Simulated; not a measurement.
# GaCu3: from a guess to a relaxed structure, part 2 of 2

The task: take a trial cell of GaCu3 to zero force and stress.

DFT PBE, scalar-relativistic, plane waves, PAW.

### Step 5. Relaxation on the finer mesh

The end of the coarse run is made exact in the group found at a tolerance of 0.06 Å and reduced to its primitive cell.

Input file input.yaml:

```yaml
crystal:
  lattice:
    - [4.9279211412, 0.0, 0.0]
    - [-2.4639605706, 4.2677048961, 0.0]
    - [0.0, 0.0, 5.0295133425]
  atoms:
    - { symbol: Ga, position: [0.0, 0.0, 0.5] }
    - { symbol: Ga, position: [0.0, 0.0, 0.0] }
    - { symbol: Cu, position: [0.0, 0.5343805123, 0.75] }
    - { symbol: Cu, position: [0.0, 0.4656194877, 0.25] }
    - { symbol: Cu, position: [0.5343805123, 0.5343805123, 0.25] }
    - { symbol: Cu, position: [0.5343805123, 0.0, 0.75] }
    - { symbol: Cu, position: [0.4656194877, 0.4656194877, 0.75] }
    - { symbol: Cu, position: [0.4656194877, 0.0, 0.25] }
basis:
  ecutwfc: 420
kpoints:
  mp_grid: { grid: [12, 12, 8] }
hamiltonian:
  xc: pbe
scf:
  occupations: { method: gaussian, width: 0.1 }
output:
  forces: true
  stress: true
  eigenvalues: true
relax:
  adjacent_minimum: "off"
  f_tol: 0.01
  max_steps: 80
  cell: { stress_tol: 0.05 }
```

On the command line:

```bash
> dft run input.yaml --threads 1 --pin off --max-ram 2560MiB --backend cpu --events-out ev --progress --plain --runs-dir out
```

Standard output:

```text
Warning: RAYON_NUM_THREADS=1 ignored (pool sized by the plan → 1); use --threads N
Engine: dft, x86_64-unknown-linux-gnu
Pseudopotentials: kind: paw
Pseudopotential: Ga, paw, valence charge 13, recommended cutoff 420 eV (normal), Ga.paw
Pseudopotential: Cu, paw, valence charge 19, recommended cutoff 420 eV (normal), Cu.paw
Functional definition: PBE
  parameter kappa = 0.804
  parameter beta = 0.06672455060314922
  exchange = pbe_x(kappa = kappa, mu = beta*pi^2/3)
  correlation = pbe_c(beta = beta)
Crystal: 8 atoms, lattice volume = 105.775 Å³
Basis set: ecut = 420 eV, 2075 PW (Γ), exchange–correlation on 72×72×72 points (8 copies of the dense FFT grid, shifted against one another)
Bands: 84, of which v1, the nominal top of the filled ones, is band 70 counted from 1 (69 counted from 0)
Symmetry: 24 space group operations
Space group: P63/mcm (ITA 193), of the structure as read, at distance tolerance 4.7e-5 Å
k-points: 95 of 1152
Non-local potential: Ga, projectors of the file, l = 0: 2, l = 1: 2, l = 2: 3, l = 3: 1
Non-local potential: Cu, projectors of the file, l = 0: 3, l = 1: 2, l = 2: 3, l = 3: 1
PAW form: soft (Blöchl's): semilocal exchange-correlation on the pseudo side does not see the compensation charge
PAW one-centre angular grid: Ga, 590 points (default); XC on 64 Gauss nodes
PAW one-centre angular grid: Cu, 590 points (default); XC on 64 Gauss nodes
Initial density: superposition of atomic densities (neutral atoms: chi_scale 0, normalization atom), corrected by the library's trained network
Initial wavefunctions: pseudopotential atomic-orbital guess
Functional: x = pbe(κ = 0.804, μ = 0.2195149727645171), c = pbe(β = 0.06672455060314922)
SCF iter   1: F=—  HF=-47316.447300 eV  |F-HF|=—  |Δ(HF+E_count)|=         —  Δρ=2.05e-3  dr2=2.93e-3  ethr=1.77e-3  ⟨swp⟩=5.0  Hψ=25077  notcnv=0  defer=259
preconditioner: auto → Kerker (q_TF=auto, 2.859 Å⁻¹)  [metal: Δε(μ)=0.014 eV  Ē_g=11.468 eV  σ=0.100 eV  W_gap=0.08  n_scr=40 (ndim 8)  ℏωp=34.6 eV  f_vac=0.000  D(μ)=2.64/eV (n_scr^D=20)]
SCF iter   2: F=—  HF=-47316.447045 eV  |F-HF|=—  |Δ(HF+E_count)|=   2.55e-4  Δρ=1.23e-3  dr2=1.42e-3  ethr=2.10e-6  ⟨swp⟩=2.0  Hψ=15241  notcnv=0  defer=262
SCF iter   3: F=—  HF=-47316.446892 eV  |F-HF|=—  |Δ(HF+E_count)|=   1.53e-4  Δρ=5.46e-4  dr2=3.03e-4  ethr=1.01e-6  ⟨swp⟩=2.0  Hψ=10758  notcnv=0  defer=262
SCF iter   4: F=—  HF=-47316.446815 eV  |F-HF|=—  |Δ(HF+E_count)|=   7.72e-5  Δρ=2.28e-4  dr2=5.70e-5  ethr=2.16e-7  ⟨swp⟩=2.0  Hψ=10450  notcnv=0  defer=262
SCF iter   5: F=—  HF=-47316.446824 eV  |F-HF|=—  |Δ(HF+E_count)|=   8.42e-6  Δρ=5.67e-5  dr2=6.36e-6  ethr=4.07e-8  ⟨swp⟩=2.0  Hψ=10491  notcnv=0  defer=262
SCF iter   6: F=—  HF=-47316.446822 eV  |F-HF|=—  |Δ(HF+E_count)|=   1.19e-6  Δρ=1.82e-5  dr2=4.43e-7  ethr=4.54e-9  ⟨swp⟩=2.0  Hψ=10840  notcnv=0  defer=262
SCF iter   7: F=—  HF=-47316.446823 eV  |F-HF|=—  |Δ(HF+E_count)|=   1.04e-7  Δρ=1.57e-5  dr2=3.03e-7  ethr=7.14e-11  ⟨swp⟩=9.0  Hψ=36769  notcnv=0
SCF iter   8: F=-47316.446822 eV  HF=-47316.446822 eV  |F-HF|=5.10e-8  |Δ(HF+E_count)|=   1.75e-7  Δρ=5.52e-6  dr2=3.96e-8  ethr=7.14e-11  ⟨swp⟩=3.6  Hψ=29074  notcnv=0
SCF 1 converged in 8 iterations: F = -47316.446822 eV  dr2 = 3.96e-8
relax step   1: F+E_penalty+E_count = -47316.44682233 eV  Δ(F+E_penalty+E_count) = +0.000e0 eV  max|allowed force component| = 3.479e-2 eV/Å  Δτ_max = 0.0000 Å  P = +0.126 GPa  Ω = 105.775 Å³  (8 SCF iters, dr2 threshold 1.00e-7 eV, accepted)
Crystal: 8 atoms, lattice volume = 105.850 Å³
Basis set: ecut = 420 eV, 2087 PW (Γ), exchange–correlation on 72×72×72 points (8 copies of the dense FFT grid, shifted against one another)
Initial density: handed on by an earlier stage of this run
Initial wavefunctions: those handed on with the density
iter 1 solved again at ethr=1.51e-7 eV; its pass at ethr=3.10e-3 eV (dr2=2.11e-4 eV) is discarded
SCF iter   1: F=—  HF=-47316.448246 eV  |F-HF|=—  |Δ(HF+E_count)|=         —  Δρ=5.61e-4  dr2=2.09e-4  ethr=1.51e-7  ⟨swp⟩=2.1  Hψ=30744  notcnv=0
preconditioner: auto → Kerker (q_TF=auto, 2.858 Å⁻¹)  [metal: Δε(μ)=0.016 eV  Ē_g=11.473 eV  σ=0.100 eV  W_gap=0.09  n_scr=40 (ndim 8)  ℏωp=34.6 eV  f_vac=0.000  D(μ)=2.63/eV (n_scr^D=20)]
SCF iter   2: F=—  HF=-47316.448197 eV  |F-HF|=—  |Δ(HF+E_count)|=   4.87e-5  Δρ=2.95e-4  dr2=6.34e-5  ethr=1.49e-7  ⟨swp⟩=1.0  Hψ=7980  notcnv=0
SCF iter   3: F=—  HF=-47316.448174 eV  |F-HF|=—  |Δ(HF+E_count)|=   2.33e-5  Δρ=1.66e-4  dr2=2.18e-5  ethr=4.53e-8  ⟨swp⟩=2.0  Hψ=13954  notcnv=0
SCF iter   4: F=—  HF=-47316.448168 eV  |F-HF|=—  |Δ(HF+E_count)|=   5.80e-6  Δρ=2.89e-5  dr2=1.07e-6  ethr=1.56e-8  ⟨swp⟩=2.0  Hψ=11043  notcnv=0
iter 5 did not close the SCF: its close was put off for the readings that it lacked (scf_convergence_deferred on its scf_iter line)
SCF iter   5: F=-47316.448168 eV  HF=-47316.448168 eV  |F-HF|=1.34e-7  |Δ(HF+E_count)|=   1.35e-7  Δρ=1.21e-5  dr2=1.12e-7  ethr=7.62e-10  ⟨swp⟩=2.0  Hψ=11138  notcnv=0
SCF iter   6: F=-47316.448168 eV  HF=-47316.448168 eV  |F-HF|=1.07e-8  |Δ(HF+E_count)|=   1.98e-8  Δρ=2.65e-6  dr2=1.24e-8  ethr=8.00e-11  ⟨swp⟩=2.1  Hψ=24308  notcnv=0
SCF 2 converged in 6 iterations: F = -47316.448168 eV  dr2 = 1.24e-8
relax step   2: F+E_penalty+E_count = -47316.44816765 eV  Δ(F+E_penalty+E_count) = -1.345e-3 eV  max|allowed force component| = 3.181e-2 eV/Å  Δτ_max = 0.0028 Å  P = +0.056 GPa  Ω = 105.850 Å³  energy of the carried Pulay correction = -4.943e-5 eV  (6 SCF iters, dr2 threshold 8.00e-7 eV, accepted)
Crystal: 8 atoms, lattice volume = 105.879 Å³
iter 1 solved again at ethr=3.21e-6 eV; its pass at ethr=3.10e-3 eV (dr2=4.49e-3 eV) is discarded
SCF iter   1: F=—  HF=-47316.452958 eV  |F-HF|=—  |Δ(HF+E_count)|=         —  Δρ=2.71e-3  dr2=4.45e-3  ethr=3.21e-6  ⟨swp⟩=2.0  Hψ=33252  notcnv=0
preconditioner: auto → Kerker (q_TF=auto, 2.858 Å⁻¹)  [metal: Δε(μ)=0.007 eV  Ē_g=11.467 eV  σ=0.100 eV  W_gap=0.04  n_scr=40 (ndim 8)  ℏωp=34.6 eV  f_vac=0.000  D(μ)=2.57/eV (n_scr^D=20)]
SCF iter   2: F=—  HF=-47316.451465 eV  |F-HF|=—  |Δ(HF+E_count)|=   1.49e-3  Δρ=1.55e-3  dr2=1.63e-3  ethr=3.18e-6  ⟨swp⟩=1.0  Hψ=7980  notcnv=0
SCF iter   3: F=—  HF=-47316.450685 eV  |F-HF|=—  |Δ(HF+E_count)|=   7.80e-4  Δρ=2.80e-4  dr2=7.28e-5  ethr=1.17e-6  ⟨swp⟩=2.0  Hψ=14068  notcnv=0
SCF iter   4: F=—  HF=-47316.450671 eV  |F-HF|=—  |Δ(HF+E_count)|=   1.45e-5  Δρ=1.13e-4  dr2=1.15e-5  ethr=5.20e-8  ⟨swp⟩=2.0  Hψ=11057  notcnv=0
SCF iter   5: F=—  HF=-47316.450668 eV  |F-HF|=—  |Δ(HF+E_count)|=   2.72e-6  Δρ=2.65e-5  dr2=1.72e-6  ethr=8.23e-9  ⟨swp⟩=2.2  Hψ=11849  notcnv=0
SCF iter   6: F=-47316.450667 eV  HF=-47316.450668 eV  |F-HF|=2.39e-7  |Δ(HF+E_count)|=   4.11e-7  Δρ=1.17e-5  dr2=1.42e-7  ethr=3.34e-10  ⟨swp⟩=5.1  Hψ=32130  notcnv=0
SCF 3 converged in 6 iterations: F = -47316.450667 eV  dr2 = 1.42e-7
relax step   3: F+E_penalty+E_count = -47316.45066749 eV  Δ(F+E_penalty+E_count) = -2.500e-3 eV  max|allowed force component| = 1.358e-2 eV/Å  Δτ_max = 0.0159 Å  P = +0.036 GPa  Ω = 105.879 Å³  energy of the carried Pulay correction = -6.807e-5 eV  (6 SCF iters, dr2 threshold 4.68e-7 eV, accepted)
[... 13 lines left out ...]
relax step   4: F+E_penalty+E_count = -47316.45072140 eV  Δ(F+E_penalty+E_count) = -5.392e-5 eV  max|allowed force component| = 2.357e-3 eV/Å  Δτ_max = 0.0146 Å  P = -0.295 GPa  Ω = 106.159 Å³  energy of the carried Pulay correction = -2.528e-4 eV  (9 SCF iters, dr2 threshold 2.90e-8 eV, accepted)
[... 11 lines left out ...]
relax step   5: F+E_penalty+E_count = -47316.45121919 eV  Δ(F+E_penalty+E_count) = -4.978e-4 eV  max|allowed force component| = 1.725e-3 eV/Å  Δτ_max = 0.0001 Å  P = +0.080 GPa  Ω = 105.812 Å³  energy of the carried Pulay correction = -2.411e-5 eV  (6 SCF iters, dr2 threshold 3.23e-7 eV, accepted)
[... 12 lines left out ...]
relax step   6: F+E_penalty+E_count = -47316.45119780 eV  Δ(F+E_penalty+E_count) = +2.140e-5 eV  max|allowed force component| = 7.949e-5 eV/Å  Δτ_max = 0.0019 Å  P = -0.000 GPa  Ω = 105.889 Å³  energy of the carried Pulay correction = -7.498e-5 eV  (6 SCF iters, dr2 threshold 1.63e-8 eV, accepted)
Initial wavefunctions: pseudopotential atomic-orbital guess (no wavefunctions were taken with the density)
iter 1 solved again at ethr=4.68e-9 eV; its pass at ethr=3.10e-3 eV (dr2=6.55e-6 eV) is discarded
SCF iter   1: F=—  HF=-47316.451131 eV  |F-HF|=—  |Δ(HF+E_count)|=         —  Δρ=1.91e-4  dr2=8.13e-7  ethr=4.68e-9  ⟨swp⟩=4.0  Hψ=50920  notcnv=0
preconditioner: auto → Kerker (q_TF=auto, 2.858 Å⁻¹)  [metal: Δε(μ)=0.008 eV  Ē_g=11.465 eV  σ=0.100 eV  W_gap=0.04  n_scr=40 (ndim 8)  ℏωp=34.6 eV  f_vac=0.000  D(μ)=2.59/eV (n_scr^D=20)]
SCF iter   2: F=—  HF=-47316.451230 eV  |F-HF|=—  |Δ(HF+E_count)|=   9.95e-5  Δρ=9.71e-5  dr2=2.13e-7  ethr=5.81e-10  ⟨swp⟩=1.0  Hψ=7980  notcnv=0
SCF iter   3: F=—  HF=-47316.451262 eV  |F-HF|=—  |Δ(HF+E_count)|=   3.22e-5  Δρ=1.48e-6  dr2=1.61e-9  ethr=1.52e-10  ⟨swp⟩=1.0  Hψ=7980  notcnv=0
SCF iter   4: F=—  HF=-47316.451262 eV  |F-HF|=—  |Δ(HF+E_count)|=  8.08e-10  Δρ=5.03e-7  dr2=2.95e-10  ethr=1.15e-12  ⟨swp⟩=2.0  Hψ=14431  notcnv=0
SCF iter   5: F=—  HF=-47316.451262 eV  |F-HF|=—  |Δ(HF+E_count)|=  1.09e-10  Δρ=2.36e-7  dr2=1.06e-10  ethr=1.00e-12  ⟨swp⟩=1.0  Hψ=7983  notcnv=0
iter 6 did not close the SCF: its close was put off for the readings that it lacked (scf_convergence_deferred on its scf_iter line)
SCF iter   6: F=-47316.451262 eV  HF=-47316.451262 eV  |F-HF|=7.28e-12  |Δ(HF+E_count)|=  7.28e-12  Δρ=1.11e-7  dr2=2.18e-11  ethr=1.00e-12  ⟨swp⟩=1.0  Hψ=7980  notcnv=0
iter 7 did not close the SCF: its close was put off for the readings that it lacked (scf_convergence_deferred on its scf_iter line)
SCF iter   7: F=-47316.451262 eV  HF=-47316.451262 eV  |F-HF|=1.46e-11  |Δ(HF+E_count)|=  7.28e-12  Δρ=4.47e-8  dr2=2.54e-12  ethr=1.00e-12  ⟨swp⟩=1.0  Hψ=7980  notcnv=0
iter 8 did not close the SCF: its close was put off for the readings that it lacked (scf_convergence_deferred on its scf_iter line)
SCF iter   8: F=-47316.451262 eV  HF=-47316.451262 eV  |F-HF|=1.46e-11  |Δ(HF+E_count)|=  1.46e-11  Δρ=1.38e-8  dr2=2.53e-13  ethr=1.00e-12  ⟨swp⟩=1.0  Hψ=7980  notcnv=0
iter 9 did not close the SCF: its close was put off for the readings that it lacked (scf_convergence_deferred on its scf_iter line)
SCF iter   9: F=-47316.451262 eV  HF=-47316.451262 eV  |F-HF|=7.28e-12  |Δ(HF+E_count)|=  7.28e-12  Δρ=3.91e-9  dr2=1.52e-14  ethr=1.00e-12  ⟨swp⟩=1.0  Hψ=7980  notcnv=0
SCF iter  10: F=-47316.451262 eV  HF=-47316.451262 eV  |F-HF|=7.28e-12  |Δ(HF+E_count)|=  7.28e-12  Δρ=1.21e-9  dr2=1.16e-15  ethr=1.00e-12  ⟨swp⟩=1.0  Hψ=16348  notcnv=0
SCF 7 converged in 10 iterations: F = -47316.451262 eV  dr2 = 1.16e-15
relax step   7: F+E_penalty+E_count = -47316.45126249 eV  Δ(F+E_penalty+E_count) = -6.470e-5 eV  max|allowed force component| = 6.955e-5 eV/Å  Δτ_max = 0.0000 Å  P = -0.002 GPa  Ω = 105.889 Å³  stress off target by 1.18e-2 GPa  SCF on the basis re-selected at this cell (its energy is not comparable with the rows above)  (10 SCF iters)
basis re-selected at this cell: Δ(F+E_penalty+E_count) = -6.470e-5 eV, ΔP = -0.001 GPa vs the last step (what re-selecting the basis moved, of the pressure what is left beyond the Pulay correction that the steps carried, after the strain that the cell walked since its last selection, with what the two solves' SCF thresholds leave and, on support functions, any second-order correction that the steps lacked; it is no measure of the basis error at this ecutwfc). This SCF's stress stands 1.18e-2 GPa from its target on what of the cell is left free (relax.cell.stress_tol is 5.00e-2 GPa) and its largest allowed force component is 6.96e-5 eV/Å (relax.f_tol is 1.00e-2 eV/Å): within both
SCF converged after 10 iterations
Free energy (F): -47316.451262 eV
Harris-Foulkes:  -47316.451262 eV  (|F-HF|=7.28e-12)
Internal energy: -47316.438313 eV  (E = F + TS)
E sigma→0 (E₀):  -47316.444788 eV
Entropy (-TS):   -0.012949 eV (-1.619 meV/atom)
Fermi energy:    14.983674 eV
--- Per-component energies (eV) ---
  E_band       = -2337.186811
  E_kinetic    = 2030.958544
  E_local      = -29365.092768  (includes V_loc(G=0)·N_el)
  E_nonlocal   = 3196.991497
  E_hartree    = 13078.690797
  E_xc         = -673.819466
  E_vxc        = -807.283049  (∫ρ·V_xc dr)
  E_paw        = -13963.842654  (= ΣΔE_a)
  E_vpaw       = -3550.144062  (= ΣTr[D̂ρ^β])
  E_aug_tail   = 0.001433  (compensation charges beyond the density's cutoff)
  E_ewald      = -21620.325695
  E_smearing   = -0.012949  (= −TS)
  E_closure    = -0.000000  (closes the sum)
  Σ components = -47316.451262   (vs F -47316.451262, Δ=0.00e0)
--- Forces (eV/Å), atoms counted from 1 ---
  atom   1  Ga     0.00000000     0.00000000    -0.00000000
  atom   2  Ga     0.00000000    -0.00000000     0.00000000
  atom   3  Cu    -0.00003478     0.00006023     0.00000000
  atom   4  Cu     0.00003478    -0.00006023    -0.00000000
  atom   5  Cu     0.00003478     0.00006023     0.00000000
  atom   6  Cu     0.00006955     0.00000000     0.00000000
  atom   7  Cu    -0.00003478    -0.00006023    -0.00000000
  atom   8  Cu    -0.00006955     0.00000000    -0.00000000
  max |Σ_I F_I| component: 1.27e-17 eV/Å
--- Stress (GPa, compression-positive) ---
        0.003523       0.000000      -0.000000
       -0.000000       0.003523       0.000000
       -0.000000       0.000000      -0.011807
  P = ⅓ Tr σ = -0.0016 GPa (-0.016 kbar)
--- Band table (eV; the first three rows and the last of 95) ---
  k-point 0: bands = ["-97.8816", "-97.8766", "-97.8705", "-97.8705", "-97.8656", "-97.8656", "-55.3108", "-55.3108", "-55.3058", "-55.3058", "-55.2981", "-55.2919", "-55.2649", "-55.2610", "-55.2595", "-55.2474", "-55.2474", "-55.1994", "-55.1955", "-55.1955", "-55.1912", "-55.1912", "-55.1896", "-55.1896", "-0.6398", "-0.3988", "-0.3988", "-0.2226", "-0.2226", "-0.1573", "-0.1573", "-0.0517", "-0.0517", "0.0653", "4.1420", "8.9879", "9.4271", "10.3426", "10.3706", "10.5076", "10.5688", "10.5688", "10.5987", "10.5987", "10.7768", "11.0571", "11.0571", "11.2079", "11.2079", "12.0657", "12.1375", "12.1375", "12.1382", "12.2286", "12.2286", "12.3879", "12.3879", "12.4278", "12.4278", "12.4529", "12.4529", "12.6287", "12.9134", "12.9134", "13.0201", "13.1676", "13.3386", "13.3386", "14.1081", "14.2174", "14.8722", "17.3945", "17.3945", "18.6620", "18.9332", "19.0632", "19.0632", "19.1848", "19.6829", "19.6829", "20.1185", "20.1185", "23.5944", "23.5944"]
  k-point 1: bands = ["-97.8814", "-97.8768", "-97.8703", "-97.8703", "-97.8658", "-97.8658", "-55.3106", "-55.3106", "-55.3060", "-55.3060", "-55.2979", "-55.2922", "-55.2650", "-55.2612", "-55.2570", "-55.2451", "-55.2451", "-55.2016", "-55.1953", "-55.1953", "-55.1919", "-55.1919", "-55.1912", "-55.1912", "-0.6118", "-0.3863", "-0.3863", "-0.2200", "-0.2200", "-0.1600", "-0.1600", "-0.0654", "-0.0654", "0.0396", "4.2322", "8.3483", "9.4739", "10.3805", "10.4284", "10.5833", "10.5833", "10.6392", "10.6392", "10.8045", "10.8849", "11.0422", "11.0422", "11.2666", "11.2666", "11.7914", "11.7914", "11.9101", "12.1611", "12.3907", "12.3907", "12.4367", "12.4367", "12.4459", "12.4459", "12.5889", "12.6702", "12.6702", "12.8977", "12.8977", "13.0659", "13.1677", "13.2492", "13.2492", "14.3986", "14.4302", "14.9006", "17.4230", "17.4230", "17.6586", "18.0942", "18.0942", "18.6571", "19.3904", "19.3904", "20.4327", "21.2268", "21.2268", "24.1415", "24.1415"]
  k-point 2: bands = ["-97.8809", "-97.8774", "-97.8698", "-97.8698", "-97.8664", "-97.8664", "-55.3101", "-55.3101", "-55.3066", "-55.3066", "-55.2972", "-55.2928", "-55.2647", "-55.2617", "-55.2503", "-55.2388", "-55.2388", "-55.2081", "-55.1980", "-55.1980", "-55.1949", "-55.1949", "-55.1918", "-55.1918", "-0.5326", "-0.3508", "-0.3508", "-0.2125", "-0.2125", "-0.1679", "-0.1679", "-0.1039", "-0.1039", "-0.0339", "4.5034", "7.3375", "9.6054", "10.3428", "10.4934", "10.6433", "10.6433", "10.7274", "10.7274", "10.8873", "10.9991", "10.9991", "11.2997", "11.4501", "11.4501", "11.4703", "11.4703", "11.5856", "12.2246", "12.3990", "12.3990", "12.4316", "12.4316", "12.4976", "12.4976", "12.5241", "12.8361", "12.8361", "12.9787", "12.9787", "13.1224", "13.1679", "13.2708", "13.2708", "14.8800", "14.9928", "15.4126", "16.7027", "16.8755", "16.8755", "17.5128", "17.5128", "17.9877", "18.8276", "18.8276", "22.1232", "22.8603", "22.8603", "23.3334", "25.4462"]
  k-point 94: bands = ["-97.8736", "-97.8736", "-97.8736", "-97.8736", "-97.8681", "-97.8681", "-55.3012", "-55.3012", "-55.2881", "-55.2881", "-55.2881", "-55.2881", "-55.2420", "-55.2420", "-55.2420", "-55.2420", "-55.2237", "-55.2237", "-55.2237", "-55.2237", "-55.2183", "-55.2183", "-55.2007", "-55.2007", "-0.2772", "-0.2772", "-0.2398", "-0.2398", "-0.2398", "-0.2398", "-0.1837", "-0.1837", "-0.1837", "-0.1837", "6.8309", "6.8309", "9.4115", "9.4115", "9.4115", "9.4115", "11.1243", "11.1243", "11.1243", "11.1243", "11.3221", "11.3221", "11.4101", "11.4101", "11.4101", "11.4101", "11.5894", "11.5894", "11.9678", "11.9678", "11.9678", "11.9678", "12.3355", "12.3355", "12.3692", "12.3692", "12.3692", "12.3692", "12.5443", "12.5443", "12.6855", "12.6855", "12.6855", "12.6855", "12.7635", "12.7635", "18.6687", "18.6687", "18.6687", "18.6687", "18.9902", "18.9902", "20.2251", "20.2251", "23.1937", "23.1937", "23.1937", "23.1937", "25.8658", "25.8658"]
--- Relaxed structure (6 steps of the walk, 6 accepted, 1 SCFs on fresh bases) ---
  F+E_penalty+E_count = -47316.45126249 eV   max|allowed force component| = 6.955e-5 eV/Å   (the final SCF, on the basis selected at the relaxed cell)
  cell:  # Å, volume = 105.8890 Å³
    - [4.919105124270966, -8.02730062978316e-34, 2.015186928935148e-33]
    - [-2.459552562135483, 4.2600700015048645, 2.1279788632060188e-33]
    - [2.0567312780239107e-33, 3.695288976698561e-33, 5.052984323123486]
  atoms:
    - { symbol: Ga, position: [3.173337824455685e-19, -1.2305453167017343e-20, 0.49999999999999994] }
    - { symbol: Ga, position: [3.173337824455686e-19, -1.2305453167017332e-20, -9.972023577564307e-37] }
    - { symbol: Cu, position: [-5.551115123125783e-17, 0.5279904314572156, 0.7499999999999999] }
    - { symbol: Cu, position: [-8.326672684688674e-17, 0.4720095685427842, 0.24999999999999997] }
    - { symbol: Cu, position: [0.5279904314572157, 0.5279904314572156, 0.24999999999999997] }
    - { symbol: Cu, position: [0.5279904314572157, -1.2305453167017334e-20, 0.7499999999999999] }
    - { symbol: Cu, position: [0.4720095685427843, 0.4720095685427843, 0.7499999999999999] }
    - { symbol: Cu, position: [0.47200956854278436, -1.2305453167017273e-20, 0.24999999999999997] }
```

Wall time 12 min (1 thread of Intel Xeon at 2.50GHz (Skylake/Cascade Lake), shared host); peak memory 0.87 GiB.

The steps of the relaxation:

```csv
step,E - E(step 1) (eV/cell),largest force component (eV/Å),pressure (GPa),volume (Å³)
1,0.0000,0.0348,0.13,105.78
2,-0.0013,0.0318,0.06,105.85
3,-0.0038,0.0136,0.04,105.88
4,-0.0039,0.0024,-0.29,106.16
5,-0.0044,0.0017,0.08,105.81
6,-0.0044,0.0001,0.00,105.89
7,-0.0044,0.0001,0.00,105.89
```

Step 1 is the start. Step 7 repeats the geometry before it on a plane-wave basis chosen anew for that cell, so its energy need not be comparable with the rows above.

|  | before | after | change |
| --- | --- | --- | --- |
| a (Å) | 4.928 | 4.919 | -0.2 % |
| b (Å) | 4.928 | 4.919 | -0.2 % |
| c (Å) | 5.030 | 5.053 | +0.5 % |
| volume (Å³/atom) | 13.22 | 13.24 | +0.1 % |
| shortest distance (Å) | 2.481 | 2.471 | -0.4 % |
| space group (0.01 Å) | P6_3/mcm | P6_3/mcm | same |

The run keeps the 24 symmetry operations of the start, so it could not have lowered the symmetry.

### Step 6. Outcome

The summary covers parts 1 to 2. Changes of volume or cell count from the first structure of part 1.

| quantity | value |
| --- | --- |
| symmetry at the end (tolerance 0.05 Å) | space group P6_3/mcm (No. 193) |
| conventional cell | a = 4.919 Å, b = 4.919 Å, c = 5.053 Å, α = 90.00°, β = 90.00°, γ = 120.00° |
| volume | 13.24 Å³/atom |
| energy over the elements | +0.08 eV/atom |
| gap on the mesh | none (metal) |

In words: The space group P6_3/mcm (No. 193) is kept, and the volume per atom shrinks by 30.2 % from the first guess. With a positive formation energy it can't be a ground state. No finished test with a distortion of lower symmetry is shown, so the end may be a saddle point.
